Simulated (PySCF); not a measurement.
# LiNb (quintet) at other levels of theory

Aim: see what other levels and later steps give for LiNb (quintet).

Method: method and basis as typed in the scripts; program: PySCF 2.14.0.

2 further runs of the same task are left out: 2 that didn't finish.

## 1. The starting structure

LiNb (quintet): 2 atoms, charge 0, spin multiplicity 5.

Bond lengths: Li1–Nb2 2.381 Å.

## 2. Base script

The input, input.py:

```python
from pyscf import gto, dft

mol = gto.M(
    atom='Li 0 0 0; Nb 0 0 2.381',
    basis='def2-svp',
    ecp={'Nb': 'def2-svp'},
    charge=0,
    spin=4,
    verbose=4,
)
mf = dft.UKS(mol, xc='m06l')
mf.kernel()
mf.dip_moment()
print('orbital energies (hartree):', [e[max(0, n-3):n+3].round(4) for e, n in zip(mf.mo_energy, mol.nelec)])
```

Command:

```
> python input.py
```

Output:

```text
PySCF version 2.14.0

[INPUT] verbose = 4
[INPUT] num. atoms = 2
[INPUT] num. electrons = 16
[INPUT] charge = 0
[INPUT] spin (= nelec alpha-beta = 2S) = 4
[INPUT] symmetry False subgroup None
[INPUT] Mole.unit = angstrom
[INPUT] Symbol           X                Y                Z      unit          X                Y                Z       unit  Magmom
[INPUT]  1 Li     0.000000000000   0.000000000000   0.000000000000 AA    0.000000000000   0.000000000000   0.000000000000 Bohr   0.0
[INPUT]  2 Nb     0.000000000000   0.000000000000   2.381000000000 AA    0.000000000000   0.000000000000   4.499437902589 Bohr   0.0

nuclear repulsion = 8.6677493598824
number of shells = 16
number of NR pGTOs = 73
number of NR cGTOs = 40
basis = def2-svp
ecp = {'Nb': 'def2-svp'}

******** <class 'pyscf.dft.uks.UKS'> ********
method = UKS
initial guess = minao
damping factor = 0
level_shift factor = 0
DIIS = <class 'pyscf.scf.diis.CDIIS'>
diis_start_cycle = 1
diis_space = 8
diis_damp = 0
SCF conv_tol = 1e-09
SCF conv_tol_grad = None
SCF max_cycles = 50
direct_scf = True
direct_scf_tol = 1e-13
number electrons alpha = 10  beta = 6
XC library pyscf.dft.libxc version 7.0.0
    S. Lehtola, C. Steigemann, M. J.T. Oliveira, and M. A.L. Marques.,  SoftwareX 7, 1–5 (2018)
XC functionals = m06l
    Y. Zhao and D. G. Truhlar.,  J. Chem. Phys. 125, 194101 (2006)
    Y. Zhao and D. G. Truhlar.,  J. Chem. Phys. 125, 194101 (2006)
    Y. Zhao and D. G. Truhlar.,  Theor. Chem. Acc. 120, 215 (2008)
radial grids:
    Treutler-Ahlrichs [JCP 102, 346 (1995); DOI:10.1063/1.469408] (M4) radial grids

becke partition: Becke, JCP 88, 2547 (1988); DOI:10.1063/1.454033
pruning grids: <function nwchem_prune>
grids dens level: 3
symmetrized grids: False
atomic radii adjust function: <function treutler_atomic_radii_adjust>
small_rho_cutoff = 0
Set gradient conv threshold to 3.16228e-05
tot grids = 36160
init E= -57.4150510847439
[... the frontier-level lines of each cycle are left out ...]

cycle= 1 E= -63.2681532801122  delta_E= -5.85  |g|= 0.884  |ddm|= 2.75
cycle= 2 E= -59.891404367364  delta_E= 3.38  |g|= 1.81  |ddm|= 16.5
cycle= 3 E= -64.2567712499569  delta_E= -4.37  |g|= 0.278  |ddm|= 16.2

cycle= 4 E= -63.4909080937891  delta_E= 0.766  |g|= 0.777  |ddm|= 3.17

cycle= 5 E= -64.1786590988138  delta_E= -0.688  |g|= 0.366  |ddm|= 2.13
cycle= 6 E= -64.2311110038525  delta_E= -0.0525  |g|= 0.294  |ddm|= 0.29
cycle= 7 E= -64.3027575429099  delta_E= -0.0716  |g|= 0.17  |ddm|= 0.648
cycle= 8 E= -64.1202418577559  delta_E= 0.183  |g|= 0.345  |ddm|=  1.4
cycle= 9 E= -64.0508072923125  delta_E= 0.0694  |g|= 0.383  |ddm|= 0.372
cycle= 10 E= -64.0664007001238  delta_E= -0.0156  |g|= 0.333  |ddm|= 1.62
cycle= 11 E= -64.1131638549912  delta_E= -0.0468  |g|= 0.291  |ddm|= 0.253
cycle= 12 E= -64.2573117192266  delta_E= -0.144  |g|= 0.169  |ddm|=  1.3
cycle= 13 E= -64.3305777763712  delta_E= -0.0733  |g|= 0.0291  |ddm|= 1.38
cycle= 14 E= -64.33323017346  delta_E= -0.00265  |g|= 0.01  |ddm|= 0.285
cycle= 15 E= -64.3331909879005  delta_E= 3.92e-05  |g|= 0.0116  |ddm|= 0.123
cycle= 16 E= -64.3335608880433  delta_E= -0.00037  |g|= 0.00295  |ddm|= 0.0956
cycle= 17 E= -64.3335824044917  delta_E= -2.15e-05  |g|= 0.00177  |ddm|= 0.0189
cycle= 18 E= -64.3335873156876  delta_E= -4.91e-06  |g|= 0.00106  |ddm|= 0.00952
cycle= 19 E= -64.3335886944091  delta_E= -1.38e-06  |g|= 0.000448  |ddm|= 0.00543
cycle= 20 E= -64.3335889758314  delta_E= -2.81e-07  |g|= 7.74e-05  |ddm|= 0.00213
cycle= 21 E= -64.3335889820374  delta_E= -6.21e-09  |g|= 4.8e-05  |ddm|= 0.00062
cycle= 22 E= -64.3335889855482  delta_E= -3.51e-09  |g|= 7.86e-06  |ddm|= 0.000201
cycle= 23 E= -64.3335889856171  delta_E= -6.89e-11  |g|= 3.99e-06  |ddm|= 5.95e-05
Extra cycle  E= -64.3335889855195  delta_E= 9.75e-11  |g|= 9.49e-06  |ddm|= 5.58e-05
converged SCF energy = -64.3335889855195  <S^2> = 6.0226463  2S+1 = 5.0090503
Dipole moment(X, Y, Z, Debye):  0.00000, -0.00000, -3.30803
orbital energies (hartree): [array([-0.1291, -0.1291, -0.123 , -0.1011, -0.0681, -0.0402]), array([-1.2492, -1.221 , -0.1254, -0.0564, -0.0516, -0.0516])]
```

It took 8.4 s on 1 thread, shared host.

Base result: E(SCF) = -64.333589 Eh, ⟨S²⟩ = 6.023, μ = 3.31 D.

The bond length is a typed value, not an optimised one. No search for the lowest state was made; open d or f shells can end in a higher solution. The quintet is typed in the script; nothing here shows that it is the ground state.

## 3. Gradient

Run 1 changes step after the SCF: none → gradient.

Edit input.py of step 2 so:

```diff
@@ -12,2 +12,5 @@
 mf.kernel()
+g = mf.nuc_grad_method()
+g.grid_response = True
+g.kernel()
 mf.dip_moment()
```

Command:

```
> python input.py
```

Output:

```text
PySCF version 2.14.0

[INPUT] verbose = 4
[INPUT] num. atoms = 2
[INPUT] num. electrons = 16
[INPUT] charge = 0
[INPUT] spin (= nelec alpha-beta = 2S) = 4
[INPUT] symmetry False subgroup None
[INPUT] Mole.unit = angstrom
[INPUT] Symbol           X                Y                Z      unit          X                Y                Z       unit  Magmom
[INPUT]  1 Li     0.000000000000   0.000000000000   0.000000000000 AA    0.000000000000   0.000000000000   0.000000000000 Bohr   0.0
[INPUT]  2 Nb     0.000000000000   0.000000000000   2.381000000000 AA    0.000000000000   0.000000000000   4.499437902589 Bohr   0.0

nuclear repulsion = 8.6677493598824
number of shells = 16
number of NR pGTOs = 73
number of NR cGTOs = 40
basis = def2-svp
ecp = {'Nb': 'def2-svp'}

******** <class 'pyscf.dft.uks.UKS'> ********
method = UKS
initial guess = minao
damping factor = 0
level_shift factor = 0
DIIS = <class 'pyscf.scf.diis.CDIIS'>
diis_start_cycle = 1
diis_space = 8
diis_damp = 0
SCF conv_tol = 1e-09
SCF conv_tol_grad = None
SCF max_cycles = 50
direct_scf = True
direct_scf_tol = 1e-13
number electrons alpha = 10  beta = 6
XC library pyscf.dft.libxc version 7.0.0
    S. Lehtola, C. Steigemann, M. J.T. Oliveira, and M. A.L. Marques.,  SoftwareX 7, 1–5 (2018)
XC functionals = m06l
    Y. Zhao and D. G. Truhlar.,  J. Chem. Phys. 125, 194101 (2006)
    Y. Zhao and D. G. Truhlar.,  J. Chem. Phys. 125, 194101 (2006)
    Y. Zhao and D. G. Truhlar.,  Theor. Chem. Acc. 120, 215 (2008)
radial grids:
    Treutler-Ahlrichs [JCP 102, 346 (1995); DOI:10.1063/1.469408] (M4) radial grids

becke partition: Becke, JCP 88, 2547 (1988); DOI:10.1063/1.454033
pruning grids: <function nwchem_prune>
grids dens level: 3
symmetrized grids: False
atomic radii adjust function: <function treutler_atomic_radii_adjust>
small_rho_cutoff = 0
Set gradient conv threshold to 3.16228e-05
tot grids = 36160
init E= -57.4150510847439
[... the frontier-level lines of each cycle are left out ...]

cycle= 1 E= -63.2681532801122  delta_E= -5.85  |g|= 0.884  |ddm|= 2.75
cycle= 2 E= -59.891404367364  delta_E= 3.38  |g|= 1.81  |ddm|= 16.5
cycle= 3 E= -64.2567712499569  delta_E= -4.37  |g|= 0.278  |ddm|= 16.2

cycle= 4 E= -63.4909080937891  delta_E= 0.766  |g|= 0.777  |ddm|= 3.17

cycle= 5 E= -64.1786590988138  delta_E= -0.688  |g|= 0.366  |ddm|= 2.13
cycle= 6 E= -64.2311110038525  delta_E= -0.0525  |g|= 0.294  |ddm|= 0.29
cycle= 7 E= -64.3027575429099  delta_E= -0.0716  |g|= 0.17  |ddm|= 0.648
cycle= 8 E= -64.1202418577559  delta_E= 0.183  |g|= 0.345  |ddm|=  1.4
cycle= 9 E= -64.0508072923125  delta_E= 0.0694  |g|= 0.383  |ddm|= 0.372
cycle= 10 E= -64.0664007001238  delta_E= -0.0156  |g|= 0.333  |ddm|= 1.62
cycle= 11 E= -64.1131638549912  delta_E= -0.0468  |g|= 0.291  |ddm|= 0.253
cycle= 12 E= -64.2573117192266  delta_E= -0.144  |g|= 0.169  |ddm|=  1.3
cycle= 13 E= -64.3305777763712  delta_E= -0.0733  |g|= 0.0291  |ddm|= 1.38
cycle= 14 E= -64.33323017346  delta_E= -0.00265  |g|= 0.01  |ddm|= 0.285
cycle= 15 E= -64.3331909879005  delta_E= 3.92e-05  |g|= 0.0116  |ddm|= 0.123
cycle= 16 E= -64.3335608880433  delta_E= -0.00037  |g|= 0.00295  |ddm|= 0.0956
cycle= 17 E= -64.3335824044917  delta_E= -2.15e-05  |g|= 0.00177  |ddm|= 0.0189
cycle= 18 E= -64.3335873156876  delta_E= -4.91e-06  |g|= 0.00106  |ddm|= 0.00952
cycle= 19 E= -64.3335886944091  delta_E= -1.38e-06  |g|= 0.000448  |ddm|= 0.00543
cycle= 20 E= -64.3335889758314  delta_E= -2.81e-07  |g|= 7.74e-05  |ddm|= 0.00213
cycle= 21 E= -64.3335889820374  delta_E= -6.21e-09  |g|= 4.8e-05  |ddm|= 0.00062
cycle= 22 E= -64.3335889855482  delta_E= -3.51e-09  |g|= 7.86e-06  |ddm|= 0.000201
cycle= 23 E= -64.3335889856171  delta_E= -6.89e-11  |g|= 3.99e-06  |ddm|= 5.95e-05
Extra cycle  E= -64.3335889855195  delta_E= 9.75e-11  |g|= 9.49e-06  |ddm|= 5.58e-05
converged SCF energy = -64.3335889855195  <S^2> = 6.0226463  2S+1 = 5.0090503

******** <class 'pyscf.grad.uks.Gradients'> for <class 'pyscf.dft.uks.UKS'> ********
unit = Eh/Bohr
grid_response = True
--------------- UKS gradients ---------------
         x                y                z
0 Li     0.0000000000    -0.0000000000     0.0234777676
1 Nb    -0.0000000000     0.0000000000    -0.0234777676
----------------------------------------------
Dipole moment(X, Y, Z, Debye):  0.00000, -0.00000, -3.30803
orbital energies (hartree): [array([-0.1291, -0.1291, -0.123 , -0.1011, -0.0681, -0.0402]), array([-1.2492, -1.221 , -0.1254, -0.0564, -0.0516, -0.0516])]
```

Run time: 10 s. Hardware: 1 thread, shared host.

This run: E(SCF) = -64.333589 Eh (no change), ⟨S²⟩ = 6.023, μ = 3.31 D, gradient on the second atom -0.0235 Eh/bohr.

## 4. ROKS

Run 2 changes SCF type: UKS → ROKS.

The input, input.py:

```python
from pyscf import gto, dft

mol = gto.M(
    atom='Li 0 0 0; Nb 0 0 2.381',
    basis='def2-svp',
    ecp={'Nb': 'def2-svp'},
    charge=0,
    spin=4,
    verbose=4,
)
mf = dft.ROKS(mol, xc='m06l')
mf.kernel()
mf.dip_moment()
print('orbital energies (hartree):', mf.mo_energy[..., max(0, mol.nelec[1]-3):mol.nelec[0]+3].round(4))
```

Command:

```
> python input.py
```

Output:

```text
PySCF version 2.14.0

[INPUT] verbose = 4
[INPUT] num. atoms = 2
[INPUT] num. electrons = 16
[INPUT] charge = 0
[INPUT] spin (= nelec alpha-beta = 2S) = 4
[INPUT] symmetry False subgroup None
[INPUT] Mole.unit = angstrom
[INPUT] Symbol           X                Y                Z      unit          X                Y                Z       unit  Magmom
[INPUT]  1 Li     0.000000000000   0.000000000000   0.000000000000 AA    0.000000000000   0.000000000000   0.000000000000 Bohr   0.0
[INPUT]  2 Nb     0.000000000000   0.000000000000   2.381000000000 AA    0.000000000000   0.000000000000   4.499437902589 Bohr   0.0

nuclear repulsion = 8.6677493598824
number of shells = 16
number of NR pGTOs = 73
number of NR cGTOs = 40
basis = def2-svp
ecp = {'Nb': 'def2-svp'}

******** <class 'pyscf.dft.roks.ROKS'> ********
method = ROKS
initial guess = minao
damping factor = 0
level_shift factor = 0
DIIS = <class 'pyscf.scf.diis.CDIIS'>
diis_start_cycle = 1
diis_space = 8
diis_damp = 0
SCF conv_tol = 1e-09
SCF conv_tol_grad = None
SCF max_cycles = 50
direct_scf = True
direct_scf_tol = 1e-13
num. doubly occ = 6  num. singly occ = 4
XC library pyscf.dft.libxc version 7.0.0
    S. Lehtola, C. Steigemann, M. J.T. Oliveira, and M. A.L. Marques.,  SoftwareX 7, 1–5 (2018)
XC functionals = m06l
    Y. Zhao and D. G. Truhlar.,  J. Chem. Phys. 125, 194101 (2006)
    Y. Zhao and D. G. Truhlar.,  J. Chem. Phys. 125, 194101 (2006)
    Y. Zhao and D. G. Truhlar.,  Theor. Chem. Acc. 120, 215 (2008)
radial grids:
    Treutler-Ahlrichs [JCP 102, 346 (1995); DOI:10.1063/1.469408] (M4) radial grids

becke partition: Becke, JCP 88, 2547 (1988); DOI:10.1063/1.454033
pruning grids: <function nwchem_prune>
grids dens level: 3
symmetrized grids: False
atomic radii adjust function: <function treutler_atomic_radii_adjust>
small_rho_cutoff = 0
Set gradient conv threshold to 3.16228e-05
tot grids = 36160
init E= -57.4150510847439
  HOMO = -0.64430528504336  LUMO = -0.478176223528154  gap/eV = 4.52060
cycle= 1 E= -63.2681532801122  delta_E= -5.85  |g|= 1.16  |ddm|= 2.75
  HOMO = 0.0662140497903394  LUMO = 0.11347242450322  gap/eV = 1.28597
cycle= 2 E= -59.8600793159443  delta_E= 3.41  |g|= 2.45  |ddm|= 15.3

WARN: HOMO -0.0515702586344355 >= LUMO -0.0515702586344342

cycle= 3 E= -64.2474375036612  delta_E= -4.39  |g|= 0.389  |ddm|= 15.1

WARN: HOMO 0.0184914616791602 >= LUMO -0.0642703155946531

cycle= 4 E= -64.0141490516431  delta_E= 0.233  |g|= 0.596  |ddm|= 1.93

WARN: HOMO -0.018613948659486 >= LUMO -0.0560834327863404

cycle= 5 E= -64.1925874615713  delta_E= -0.178  |g|= 0.364  |ddm|= 1.49

WARN: HOMO -0.026984504018785 >= LUMO -0.0650815004971226

cycle= 6 E= -64.2823930399487  delta_E= -0.0898  |g|= 0.201  |ddm|= 1.28

WARN: HOMO -0.0220315894965291 >= LUMO -0.060479351455204

cycle= 7 E= -64.2483689484993  delta_E= 0.034  |g|= 0.244  |ddm|= 1.22

WARN: HOMO -0.0478245737569973 >= LUMO -0.0839566487610921

cycle= 8 E= -64.3137387876878  delta_E= -0.0654  |g|= 0.0355  |ddm|= 0.889

WARN: HOMO -0.049489380619832 >= LUMO -0.0616849624940943

cycle= 9 E= -64.3043152797689  delta_E= 0.00942  |g|= 0.17  |ddm|= 1.17

WARN: HOMO -0.0511005392990604 >= LUMO -0.0621684329721472

cycle= 10 E= -64.3058085778614  delta_E= -0.00149  |g|= 0.163  |ddm|= 0.0257

WARN: HOMO -0.0522824411185052 >= LUMO -0.062466349271451

cycle= 11 E= -64.3100334498836  delta_E= -0.00422  |g|= 0.154  |ddm|= 0.0885

WARN: HOMO -0.0525158465802678 >= LUMO -0.0625892952424136

cycle= 12 E= -64.3114233758254  delta_E= -0.00139  |g|= 0.153  |ddm|= 0.097

WARN: HOMO -0.0551066220784655 >= LUMO -0.0600855305200536

cycle= 13 E= -64.2989059299197  delta_E= 0.0125  |g|= 0.173  |ddm|= 0.564

WARN: HOMO -0.0551798316889935 >= LUMO -0.0595966911660404

cycle= 14 E= -64.3091799720844  delta_E= -0.0103  |g|= 0.153  |ddm|= 0.274

WARN: HOMO -0.0527715550266961 >= LUMO -0.0614051757417533

cycle= 15 E= -64.3021526729812  delta_E= 0.00703  |g|= 0.168  |ddm|= 0.189

WARN: HOMO -0.0530323073392975 >= LUMO -0.0631601731655174

cycle= 16 E= -64.3058324100461  delta_E= -0.00368  |g|= 0.158  |ddm|= 0.162

WARN: HOMO -0.0443442090647777 >= LUMO -0.0955412252344785

cycle= 17 E= -64.3100252031541  delta_E= -0.00419  |g|= 0.12  |ddm|= 1.38

WARN: HOMO -0.0654369707969567 >= LUMO -0.0711473371846103

cycle= 18 E= -64.3052956714022  delta_E= 0.00473  |g|= 0.0856  |ddm|= 0.723
  HOMO = -0.0825848377243759  LUMO = -0.0694417239993275  gap/eV = 0.35764
cycle= 19 E= -64.3245772228731  delta_E= -0.0193  |g|= 0.0389  |ddm|= 0.801
  HOMO = -0.0802504605989696  LUMO = -0.0732378723038192  gap/eV = 0.19082
cycle= 20 E= -64.3289784476618  delta_E= -0.0044  |g|= 0.0272  |ddm|= 0.406
  HOMO = -0.0804750278577262  LUMO = -0.074645613972359  gap/eV = 0.15863
cycle= 21 E= -64.3303768400996  delta_E= -0.0014  |g|= 0.0186  |ddm|= 0.254
  HOMO = -0.0758451424338342  LUMO = -0.0724206727189691  gap/eV = 0.09318
cycle= 22 E= -64.3301694431284  delta_E= 0.000207  |g|= 0.00826  |ddm|= 0.227
  HOMO = -0.0761801460488662  LUMO = -0.071419825554254  gap/eV = 0.12953
cycle= 23 E= -64.3304047399843  delta_E= -0.000235  |g|= 0.0114  |ddm|= 0.276
  HOMO = -0.0758460438607726  LUMO = -0.0709093716725344  gap/eV = 0.13433
cycle= 24 E= -64.3307686526305  delta_E= -0.000364  |g|= 0.00385  |ddm|= 0.0883
  HOMO = -0.0756661795609244  LUMO = -0.0706498700454592  gap/eV = 0.13650
cycle= 25 E= -64.3308008538596  delta_E= -3.22e-05  |g|= 0.00405  |ddm|= 0.0525
  HOMO = -0.0752738834232085  LUMO = -0.0702246715579213  gap/eV = 0.13740
cycle= 26 E= -64.3308396761025  delta_E= -3.88e-05  |g|= 0.00117  |ddm|= 0.0297
  HOMO = -0.0753431015165544  LUMO = -0.0701637797709731  gap/eV = 0.14094
cycle= 27 E= -64.3308393034328  delta_E= 3.73e-07  |g|= 0.000811  |ddm|= 0.0129
  HOMO = -0.0753467055521946  LUMO = -0.0701550718901509  gap/eV = 0.14127
cycle= 28 E= -64.3308432212376  delta_E= -3.92e-06  |g|= 0.000305  |ddm|= 0.0106
  HOMO = -0.0753570708085185  LUMO = -0.0701493130901421  gap/eV = 0.14171
cycle= 29 E= -64.3308433798615  delta_E= -1.59e-07  |g|= 0.000104  |ddm|= 0.00271
  HOMO = -0.0753773207156447  LUMO = -0.0701718162356246  gap/eV = 0.14165
cycle= 30 E= -64.3308433980104  delta_E= -1.81e-08  |g|= 9.55e-05  |ddm|= 0.00075
  HOMO = -0.0753665026271579  LUMO = -0.0701625143073885  gap/eV = 0.14161
cycle= 31 E= -64.3308434128098  delta_E= -1.48e-08  |g|= 3.06e-05  |ddm|= 0.00105
  HOMO = -0.0753690394884252  LUMO = -0.0701639367075955  gap/eV = 0.14164
cycle= 32 E= -64.3308434139281  delta_E= -1.12e-09  |g|= 4.23e-06  |ddm|= 0.000265
  HOMO = -0.0753700236466184  LUMO = -0.0701648280313827  gap/eV = 0.14164
cycle= 33 E= -64.330843414015  delta_E= -8.69e-11  |g|= 3.67e-06  |ddm|= 8.28e-05
  HOMO = -0.0753700141238336  LUMO = -0.0701646635978794  gap/eV = 0.14164
Extra cycle  E= -64.3308434134845  delta_E= 5.3e-10  |g|= 1.34e-05  |ddm|= 0.000145
converged SCF energy = -64.3308434134845
Dipole moment(X, Y, Z, Debye):  0.00000, -0.00000, -3.38748
orbital energies (hartree): [-1.2932 -1.2746 -0.1431 -0.0829 -0.0829 -0.0776 -0.0754 -0.0702 -0.0573
 -0.0313]
```

It took 11 s on 1 thread, shared host.

Outcome: E(SCF) = -64.330843 Eh (+0.0747 eV from the base), μ = 3.39 D.

## 5. O3lyp

Run 3 changes functional: m06l → o3lyp.

Edit input.py of step 2 so:

```diff
@@ -10,3 +10,3 @@
 )
-mf = dft.UKS(mol, xc='m06l')
+mf = dft.UKS(mol, xc='o3lyp')
 mf.kernel()
```

Command:

```
> python input.py
```

Output:

```text
PySCF version 2.14.0

[INPUT] verbose = 4
[INPUT] num. atoms = 2
[INPUT] num. electrons = 16
[INPUT] charge = 0
[INPUT] spin (= nelec alpha-beta = 2S) = 4
[INPUT] symmetry False subgroup None
[INPUT] Mole.unit = angstrom
[INPUT] Symbol           X                Y                Z      unit          X                Y                Z       unit  Magmom
[INPUT]  1 Li     0.000000000000   0.000000000000   0.000000000000 AA    0.000000000000   0.000000000000   0.000000000000 Bohr   0.0
[INPUT]  2 Nb     0.000000000000   0.000000000000   2.381000000000 AA    0.000000000000   0.000000000000   4.499437902589 Bohr   0.0

nuclear repulsion = 8.6677493598824
number of shells = 16
number of NR pGTOs = 73
number of NR cGTOs = 40
basis = def2-svp
ecp = {'Nb': 'def2-svp'}

******** <class 'pyscf.dft.uks.UKS'> ********
method = UKS
initial guess = minao
damping factor = 0
level_shift factor = 0
DIIS = <class 'pyscf.scf.diis.CDIIS'>
diis_start_cycle = 1
diis_space = 8
diis_damp = 0
SCF conv_tol = 1e-09
SCF conv_tol_grad = None
SCF max_cycles = 50
direct_scf = True
direct_scf_tol = 1e-13
number electrons alpha = 10  beta = 6
XC library pyscf.dft.libxc version 7.0.0
    S. Lehtola, C. Steigemann, M. J.T. Oliveira, and M. A.L. Marques.,  SoftwareX 7, 1–5 (2018)
XC functionals = o3lyp
    W.-M. Hoe, A. J. Cohen, and N. C. Handy.,  Chem. Phys. Lett. 341, 319–328 (2001)
    A. J. Cohen and N. C. Handy.,  Mol. Phys. 99, 607 (2001)
radial grids:
    Treutler-Ahlrichs [JCP 102, 346 (1995); DOI:10.1063/1.469408] (M4) radial grids

becke partition: Becke, JCP 88, 2547 (1988); DOI:10.1063/1.454033
pruning grids: <function nwchem_prune>
grids dens level: 3
symmetrized grids: False
atomic radii adjust function: <function treutler_atomic_radii_adjust>
small_rho_cutoff = 0
Set gradient conv threshold to 3.16228e-05
tot grids = 36160
init E= -57.3988547369375
[... the frontier-level lines of each cycle are left out ...]

cycle= 1 E= -63.3084708903085  delta_E= -5.91  |g|= 0.902  |ddm|= 2.75

cycle= 2 E= -60.0663225123157  delta_E= 3.24  |g|= 1.83  |ddm|= 13.9
cycle= 3 E= -64.2740974596126  delta_E= -4.21  |g|= 0.345  |ddm|= 13.7

cycle= 4 E= -63.7047064464898  delta_E= 0.569  |g|= 0.726  |ddm|=  2.1
cycle= 5 E= -64.3160490405371  delta_E= -0.611  |g|= 0.253  |ddm|= 1.75
cycle= 6 E= -64.3402786164005  delta_E= -0.0242  |g|= 0.178  |ddm|= 0.221
cycle= 7 E= -64.3729814437421  delta_E= -0.0327  |g|= 0.0688  |ddm|= 0.271
cycle= 8 E= -64.3776129717312  delta_E= -0.00463  |g|= 0.0173  |ddm|= 0.135
cycle= 9 E= -64.3780159697219  delta_E= -0.000403  |g|= 0.00238  |ddm|= 0.0615
cycle= 10 E= -64.3780288913342  delta_E= -1.29e-05  |g|= 0.00045  |ddm|= 0.0112
cycle= 11 E= -64.3780301640043  delta_E= -1.27e-06  |g|= 0.000104  |ddm|= 0.0058
cycle= 12 E= -64.3780302688523  delta_E= -1.05e-07  |g|= 5.95e-05  |ddm|= 0.00137
cycle= 13 E= -64.3780303271834  delta_E= -5.83e-08  |g|= 3.58e-05  |ddm|= 0.000991
cycle= 14 E= -64.3780303601431  delta_E= -3.3e-08  |g|= 6.69e-06  |ddm|= 0.00123
cycle= 15 E= -64.3780303611071  delta_E= -9.64e-10  |g|= 2.29e-06  |ddm|= 0.000221
Extra cycle  E= -64.3780303611204  delta_E= -1.33e-11  |g|= 3.32e-06  |ddm|= 2.31e-05
converged SCF energy = -64.3780303611204  <S^2> = 6.0434985  2S+1 = 5.0173692
Dipole moment(X, Y, Z, Debye): -0.00000,  0.00000, -2.16986
orbital energies (hartree): [array([-0.1456, -0.1225, -0.1225, -0.088 , -0.0612, -0.0336]), array([-1.2294, -1.2294, -0.1311, -0.0534, -0.0393, -0.0393])]
```

It took 3.8 s on 1 thread, shared host.

This run: E(SCF) = -64.378030 Eh, 15 cycles, ⟨S²⟩ = 6.043, μ = 2.17 D.

(Continued in part 2 of 2.)
